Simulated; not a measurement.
**Br: bonding charge in real space**

Aim: see in Br how the density differs from that of free atoms, which states sit where, how the functional moves the density and how expansion changes the bonding charge. The geometry is as listed and is not relaxed.

Computed with an electronic-structure code (DFT PBE, scalar-relativistic, plane waves, PAW, unless a step's input says otherwise).

### Step 1. The system as given

It takes space group I4/mmm (No. 139, tetragonal). The conventional cell has a = 2.847 Å, b = 2.847 Å, c = 7.155 Å, α = 90.00°, β = 90.00°, γ = 90.00°. Br (site symmetry 4/mmm) is surrounded by 4 Br at 2.85 Å.

As a file:

```
CELL_PARAMETERS angstrom
0.00000 -2.84698 0.00000
2.84698 0.00000 0.00000
-1.42349 1.42349 3.57752
ATOMIC_POSITIONS crystal
Br 0.00000 0.00000 0.00000
```

The structure comes from the Materials Project (structure only).

### Step 2. Self-consistent density

input.yaml reads:

```yaml
crystal:
  lattice:
    - [0.0, -2.84698341, 0.0]
    - [2.84698341, 0.0, 0.0]
    - [-1.423491705, 1.423491705, 3.57751737]
  atoms:
    - { symbol: Br, position: [0.0, 0.0, 0.0] }
basis:
  ecutwfc: 420
  fft_grid_basis: typed
kpoints:
  mp_grid: { grid: [10, 10, 10] }
hamiltonian:
  xc: pbe
  pseudopotentials: { kind: paw }
scf:
  occupations: { method: gaussian, width: 0.05 }
output:
  forces: true
  stress: true
  eigenvalues: true
  bader: true
  write_density: true
  volumetric_format: npy
  elf: true
```

On the command line:

```
> dft run input.yaml --threads 1 --pin off --max-ram 2560MiB --backend cpu --events-out ev --progress --plain --runs-dir out
```

The program printed:

```text
Warning: RAYON_NUM_THREADS=1 ignored (pool sized by the plan → 1); use --threads N
Engine: dft, aarch64-unknown-linux-gnu
Pseudopotentials: kind: paw
Pseudopotential: Br, paw, valence charge 7, recommended cutoff 420 eV (normal), Br.paw
Functional definition: PBE
  parameter kappa = 0.804
  parameter beta = 0.06672455060314922
  exchange = pbe_x(kappa = kappa, mu = beta*pi^2/3)
  correlation = pbe_c(beta = beta)
Crystal: 1 atoms, lattice volume = 28.997 Å³
Basis set: ecut = 420 eV, 575 PW (Γ), exchange–correlation on 40×40×60 points (8 copies of the dense FFT grid, shifted against one another)
Bands: 8, of which v1, the nominal top of the filled ones, is band 4 counted from 1 (3 counted from 0)
Symmetry: 16 space group operations
Space group: I4/mmm (ITA 139), of the structure as read, at distance tolerance 3.1e-5 Å
k-points: 102 of 1000
Non-local potential: Br, projectors of the file, l = 0: 2, l = 1: 2, l = 2: 2
PAW form: soft (Blöchl's): semilocal exchange-correlation on the pseudo side does not see the compensation charge
PAW one-centre angular grid: Br, 110 points (default); XC on 64 Gauss nodes
Initial density: superposition of atomic densities (neutral atoms: chi_scale 0, normalization atom), corrected by the library's trained network
Initial wavefunctions: pseudopotential atomic-orbital guess
Functional: x = pbe(κ = 0.804, μ = 0.2195149727645171), c = pbe(β = 0.06672455060314922)
SCF iter   1: F=—  HF=-2782.977671 eV  |F-HF|=—  |Δ(HF+E_count)|=         —  Δρ=9.52e-4  dr2=1.60e-4  ethr=1.77e-3  ⟨swp⟩=7.5  Hψ=7432  notcnv=0
preconditioner: auto → none  [metal: Δε(μ)=0.038 eV  Ē_g=16.145 eV  σ=0.050 eV  W_gap=0.38  n_scr=2 (ndim 8)  ℏωp=18.2 eV  f_vac=0.000  D(μ)=0.77/eV (n_scr^D=2)  sad-step TF]
SCF iter   2: F=—  HF=-2782.977662 eV  |F-HF|=—  |Δ(HF+E_count)|=   9.42e-6  Δρ=7.99e-4  dr2=1.16e-4  ethr=2.29e-6  ⟨swp⟩=2.9  Hψ=2117  notcnv=0
SCF iter   3: F=—  HF=-2782.977662 eV  |F-HF|=—  |Δ(HF+E_count)|=   1.36e-7  Δρ=1.35e-4  dr2=2.71e-6  ethr=1.66e-6  ⟨swp⟩=2.2  Hψ=1124  notcnv=0
SCF iter   4: F=—  HF=-2782.977667 eV  |F-HF|=—  |Δ(HF+E_count)|=   4.57e-6  Δρ=4.54e-5  dr2=4.33e-7  ethr=3.87e-8  ⟨swp⟩=2.7  Hψ=1139  notcnv=0
SCF iter   5: F=—  HF=-2782.977667 eV  |F-HF|=—  |Δ(HF+E_count)|=   3.84e-7  Δρ=2.16e-5  dr2=1.63e-7  ethr=6.18e-9  ⟨swp⟩=2.9  Hψ=1154  notcnv=0
SCF iter   6: F=-2782.977667 eV  HF=-2782.977667 eV  |F-HF|=3.62e-8  |Δ(HF+E_count)|=   9.57e-9  Δρ=1.47e-5  dr2=6.79e-8  ethr=1.43e-9  ⟨swp⟩=6.1  Hψ=3941  notcnv=0
SCF 1 converged in 6 iterations: F = -2782.977667 eV  dr2 = 6.79e-8
SCF converged after 6 iterations
Free energy (F): -2782.977667 eV
Harris-Foulkes:  -2782.977667 eV  (|F-HF|=3.62e-8)
Internal energy: -2782.976699 eV  (E = F + TS)
E sigma→0 (E₀):  -2782.977183 eV
Entropy (-TS):   -0.000968 eV (-0.968 meV/atom)
Fermi energy:    3.690567 eV
--- Per-component energies (eV) ---
  E_band       = -17.601727
  E_kinetic    = 131.355915
  E_local      = -202.726864  (includes V_loc(G=0)·N_el)
  E_nonlocal   = 70.308388
  E_hartree    = 48.426545
  E_xc         = -262.645728
  E_vxc        = -101.325066  (∫ρ·V_xc dr)
  E_paw        = -2247.088541  (= ΣΔE_a)
  E_vpaw       = -12.065287  (= ΣTr[D̂ρ^β])
  E_aug_tail   = 0.000000  (compensation charges beyond the density's cutoff)
  E_ewald      = -320.606414
  E_smearing   = -0.000968  (= −TS)
  E_closure    = -0.000000  (closes the sum)
  Σ components = -2782.977667   (vs F -2782.977667, Δ=0.00e0)
--- Forces (eV/Å), atoms counted from 1 ---
  atom   1  Br     0.00000000    -0.00000000    -0.00000000
  max |Σ_I F_I| component: 2.95e-31 eV/Å
--- Stress (GPa, compression-positive) ---
        1.279406      -0.000000       0.000000
       -0.000000       1.279406       0.000000
        0.000000       0.000000       1.565365
  P = ⅓ Tr σ = 1.3747 GPa (13.747 kbar)
--- Band table (eV; the first three rows and the last of 102) ---
  k-point 0: bands = ["-12.6137", "1.3574", "4.6088", "4.6088", "9.0983", "13.5261", "14.0099", "19.6246"]
  k-point 1: bands = ["-12.5916", "1.0793", "4.5925", "4.5925", "9.6117", "13.4678", "13.8956", "19.8152"]
  k-point 2: bands = ["-12.5326", "0.4509", "4.5503", "4.5503", "10.9315", "13.3232", "13.6336", "20.3697"]
  k-point 101: bands = ["-9.4534", "-0.7372", "-0.6488", "3.0093", "9.2665", "12.8785", "13.9398", "15.6798"]
--- Bader charges: 1 site ---
  site symbol  charge [e]  shift [e]
     0     Br      0.0000     0.0000
  estimated error of the sums over rays = 5.9e-7 e
```

Wall time 6.9 s (1 thread of Arm Neoverse N1, shared host); peak memory 0.27 GiB.

### Step 3. Density, ELF and deformation density

Axes a, b and c in the maps are those of this run's conventional cell (a, b, c = 2.847, 2.847, 7.155 Å).

Density in a lattice plane of the grid's cell (edges 2.85 and 7.16 Å, at 0.000 of the third edge), which holds Br.

Ten even steps from ' ' (0.02 e/Å³) to '@' (1.22 e/Å³):
```
**%%@@++::..::++@@%%
@@%%**--..  ..--**%%
----::..      ..::--
                    
                    
                    
                    
                    
      ..........    
      ....::....    
      ..........    
                    
                    
                    
                    
                    
----::..      ..::--
@@%%**--..  ..--**%%
**%%@@++::..::++@@%%
  --%%**--::--**%%--
```
Columns run along the first of these edges and rows up along the second, over one cell in 10 and 20 even steps from the bottom left corner. Atoms in the plane (fractional): Br at (0.00, 0.00).

ELF in the same plane.

Ten even steps from ' ' (0.01) to '@' (0.93):
```
..--%%%%++::++%%%%--
@@@@@@%%==..==%%@@@@
@@@@%%**::  ::**%%@@
%%##++::      ::++##
....              ..
                    
                    
      ..........    
    ....::::::....  
    ..::::--::::..  
    ....::::::....  
      ..........    
                    
                    
....              ..
%%##++::      ::++##
@@@@%%**::  ::**%%@@
@@@@@@%%==..==%%@@@@
..--%%%%++::++%%%%--
..  ++%%**--**%%++  
```
Columns run along the first of these edges and rows up along the second, over one cell in 10 and 20 even steps from the bottom left corner. Atoms in the plane (fractional): Br at (0.00, 0.00).

Both are smooth fields of the valence electrons: close to the nuclei they are not physical.

Outside the cores ELF peaks at 0.94 beside Br, off the lines to its neighbours, 0.9 Å from Br.

The reference for the deformation density is the superposition of neutral spherical atoms (taken from a run stopped after its first cycle, not shown).

Deformation density: the crystal less neutral atoms. These are valence pseudo-densities (PAW): inside the atomic spheres they are not the true ones.

Deformation density in a lattice plane of the grid's cell (edges 2.85 and 4.11 Å, at 0.000 of the third edge), which holds Br.

Ten even steps from ' ' (-77.21 × 10⁻³ e/Å³) to '@' (106.53 × 10⁻³ e/Å³):
```
**--....::--==++++==--::....--++
%%++--::----==++====------==##@@
%%**==----==========--==++##@@@@
##++====================**##%%%%
**++==================++++**##**
++======================++++++++
================================
================================
================================
================================
================================
================================
================================
++++++++++======================
****##**++++==================++
##%%%%##**====================++
%%@@@@##++==--==========----==**
%%@@##==------====++==----::--++
**++--....::--==++++==--::....--
==--    ..::==++++++==::..    --
```
Columns run along the first of these edges and rows up along the second, over one cell in 16 and 20 even steps from the bottom left corner. Atoms in the plane (fractional): Br at (0.00, 0.00).

Br–Br (2.85 Å): Δρ is +0.02 e/Å³ at the midpoint.
The rearranged charge, half the integral of |Δρ|, is about 0.14 e an atom.

**Metal or insulator at this level?**

It is a metal at this level of theory.

### Step 4. Densities by energy window

The windows are set from the levels of the base run, in eV from its Fermi level.

Changes to input.yaml since step 2:

```diff
@@ -17,9 +17,28 @@
   occupations: { method: gaussian, width: 0.05 }
+  n_extra_bands: 6
 output:
   forces: true
-  stress: true
+  stress: false
   eigenvalues: true
-  bader: true
-  write_density: true
+  bader: false
+  write_density: false
   volumetric_format: npy
-  elf: true
+  band_densities:
+    - { e_range: [-0.25, 0.25] }
+    - { e_range: [-1.2, 0.0] }
+    - { e_range: [0.0, 1.2] }
+    - { e_range: [-5.89, -3.91] }
+    - { e_range: [-3.91, -1.96] }
+    - { e_range: [-5.9, 1.85] }
+    - { e_range: [-16.33, -13.11] }
+  dos:
+    e_range: [-30, 8]
+    de: 0.02
+    method: { smearing: { sigma: 0.03, scheme: gaussian } }
+    projected: { site_lists: { Br: [Br] } }
+checkpoint:
+  read: start.run
+  write: ck
+  compress: false
+  write_wavefunctions: false
+  write_every: 100000
```

On the command line:

```
> dft run input.yaml --threads 1 --pin off --max-ram 2560MiB --backend cpu --events-out ev --progress --plain --runs-dir out
```

The program printed:

```text
Warning: RAYON_NUM_THREADS=1 ignored (pool sized by the plan → 1); use --threads N
scf.n_extra_bands = 6 over 4 filled bands (N_el = 7.0): the run solves 10 bands
[... 8 set-up lines as earlier in the session ...]
Crystal: 1 atoms, lattice volume = 28.997 Å³
Basis set: ecut = 420 eV, 575 PW (Γ), exchange–correlation on 40×40×60 points (8 copies of the dense FFT grid, shifted against one another)
Bands: 10, of which v1, the nominal top of the filled ones, is band 4 counted from 1 (3 counted from 0)
[... 2 set-up lines as earlier in the session ...]
k-points: 102 of 1000
[... 3 set-up lines as earlier in the session ...]
Initial density: read from a saved state, or passed on in memory by an earlier SCF of this step, an earlier step, the calling program or the single point that the run made first
Stability of the state it starts from, as read at its close in the unpolarized treatment: not read negative (Ritz values of 1 − χ₀K, real part plus size of imaginary part, from 0.81 to 1.1, by its mixing steps under the symmetry group of the SCF that read it)
[... 2 set-up lines as earlier in the session ...]
iter 1 solved again at ethr=2.30e-6 eV; its pass at ethr=3.10e-3 eV (dr2=1.61e-4 eV) is discarded
SCF iter   1: F=—  HF=-2782.977667 eV  |F-HF|=—  |Δ(HF+E_count)|=         —  Δρ=1.53e-5  dr2=7.24e-8  ethr=2.30e-6  ⟨swp⟩=3.1  Hψ=10942  notcnv=0
eigensolver tolerance schedule: the retry pair's looser diagonalisation over-reported the residual by 2223.65 of it (diagonalisation noise at an unbounded share of the residual, at the tolerance the schedule requests for it); recorded, not acted on — ethr = c·dr2/N_el stays at c = 1.0e-1
preconditioner: auto → none  [metal: Δε(μ)=0.038 eV  Ē_g=18.355 eV  σ=0.050 eV  W_gap=0.39  n_scr=2 (ndim 8)  ℏωp=18.2 eV  f_vac=0.000  D(μ)=0.77/eV (n_scr^D=2)]
SCF iter   2: F=—  HF=-2782.977667 eV  |F-HF|=—  |Δ(HF+E_count)|=   4.54e-7  Δρ=4.41e-6  dr2=6.42e-9  ethr=1.03e-9  ⟨swp⟩=7.9  Hψ=5650  notcnv=0
SCF iter   3: F=-2782.977667 eV  HF=-2782.977667 eV  |F-HF|=5.91e-11  |Δ(HF+E_count)|=   1.28e-9  Δρ=7.37e-7  dr2=1.31e-10  ethr=9.16e-11  ⟨swp⟩=2.0  Hψ=3146  notcnv=0
SCF 1 converged in 3 iterations: F = -2782.977667 eV  dr2 = 1.31e-10
SCF converged after 3 iterations
Free energy (F): -2782.977667 eV
Harris-Foulkes:  -2782.977667 eV  (|F-HF|=5.91e-11)
Internal energy: -2782.976699 eV  (E = F + TS)
E sigma→0 (E₀):  -2782.977183 eV
Entropy (-TS):   -0.000968 eV (-0.968 meV/atom)
Fermi energy:    3.690698 eV
--- Per-component energies (eV) ---
  E_band       = -17.600439
  E_kinetic    = 131.354810
  E_local      = -202.724823  (includes V_loc(G=0)·N_el)
  E_nonlocal   = 70.307600
  E_hartree    = 48.425889
  E_xc         = -262.645242
  E_vxc        = -101.324546  (∫ρ·V_xc dr)
  E_paw        = -2247.088520  (= ΣΔE_a)
  E_vpaw       = -12.065261  (= ΣTr[D̂ρ^β])
  E_aug_tail   = 0.000000  (compensation charges beyond the density's cutoff)
  E_ewald      = -320.606414
  E_smearing   = -0.000968  (= −TS)
  E_closure    = 0.000000  (closes the sum)
  Σ components = -2782.977667   (vs F -2782.977667, Δ=0.00e0)
--- Forces (eV/Å), atoms counted from 1 ---
  atom   1  Br     0.00000000    -0.00000000    -0.00000000
  max |Σ_I F_I| component: 4.44e-31 eV/Å
--- Band table (eV; the first three rows and the last of 102) ---
  k-point 0: bands = ["-12.6135", "1.3577", "4.6089", "4.6089", "9.0985", "13.5261", "14.0101", "19.6247", "19.6247", "20.1640"]
  k-point 1: bands = ["-12.5914", "1.0795", "4.5926", "4.5926", "9.6118", "13.4678", "13.8958", "19.8153", "19.8153", "20.4617"]
  k-point 2: bands = ["-12.5324", "0.4512", "4.5504", "4.5504", "10.9316", "13.3232", "13.6337", "20.3699", "20.3699", "21.2123"]
  k-point 101: bands = ["-9.4531", "-0.7371", "-0.6487", "3.0096", "9.2665", "12.8786", "13.9399", "15.6800", "21.9841", "22.1575"]
--- Band densities, each state counted as filled ---
  window                                       electrons  max residual (eV)  cut levels
  e_range: [-0.25, 0.25]                        0.368000             2.1e-4           0
  e_range: [-1.2, 0]                            0.740000             1.3e-6           0
  e_range: [0, 1.2]                             0.776000             2.1e-4           0
  e_range: [-5.89, -3.91]                       1.334000             1.7e-6           0
  e_range: [-3.91, -1.96]                       1.814000             1.5e-6           0
  e_range: [-5.9, 1.85]                         6.000000             2.1e-4           0
  e_range: [-16.33, -13.11]                     2.000000             2.3e-6           0
```

It took 3.7 s on 1 thread of Arm Neoverse N1, shared host; peak memory 0.27 GiB.

| window (eV from the Fermi level) | what it holds | electrons a cell | main Löwdin character |
| --- | --- | --- | --- |
| −16.3 to −13.1 eV | a separate group of bands (semicore or deep states) | 2.00 | Br 4s (95 %) |
| −5.9 to +1.9 eV | a separate group of bands | 6.00 | Br 4p (over 95 %) |
| −5.9 to −3.9 eV | the lower third of the occupied valence band | 1.33 | Br 4p (over 95 %) |
| −3.9 to −2.0 eV | the middle third of the occupied valence band | 1.81 | Br 4p (over 95 %) |
| −1.2 to 0.0 eV | the filled states just under the Fermi level | 0.74 | Br 4p (over 95 %) |
| −0.25 to +0.25 eV | the states at the Fermi level | 0.37 | Br 4p (over 95 %) |
| 0.0 to +1.2 eV | the empty states just over the Fermi level | 0.78 | Br 4p (over 95 %) |

Density of the states at the Fermi level, scaled to one electron a cell, in a lattice plane of the grid's cell (edges 2.85 and 4.11 Å, at 0.000 of the third edge), which holds Br.

Ten even steps from ' ' (-102.05 × 10⁻³ per Å³) to '@' (268.31 × 10⁻³ per Å³):
```
..==%%@@##++==----==++##@@%%++..
--++####**==------==++**####==::
==++**++==--------====++**++==--
========------------========----
------------::::----------------
--------::::::::----------------
::::::::::::::::::::::::::::::::
::::::::::::::::::::::::::::::::
::::::::::::::::::::::::::::::::
::::::::::::::::::::::::::::::::
::::::::::::::::::::::::::::::::
::::::::::::::::::::::::::::::::
::::::::::::::::::::::::::::::::
------------------::::::::------
------------------::::----------
==----========------------======
==--==++**++====--------==++**++
--::==####**++==------==**####++
....++%%@@##++==----==++##@@%%==
  ::##@@@@##++------++##@@@@##::
```
Columns run along the first of these edges and rows up along the second, over one cell in 16 and 20 even steps from the bottom left corner. Atoms in the plane (fractional): Br at (0.00, 0.00).

Projected on a minimal set of atomic orbitals (Löwdin), they are Br 4p (over 95 %). 

[end of part 1 of 2]
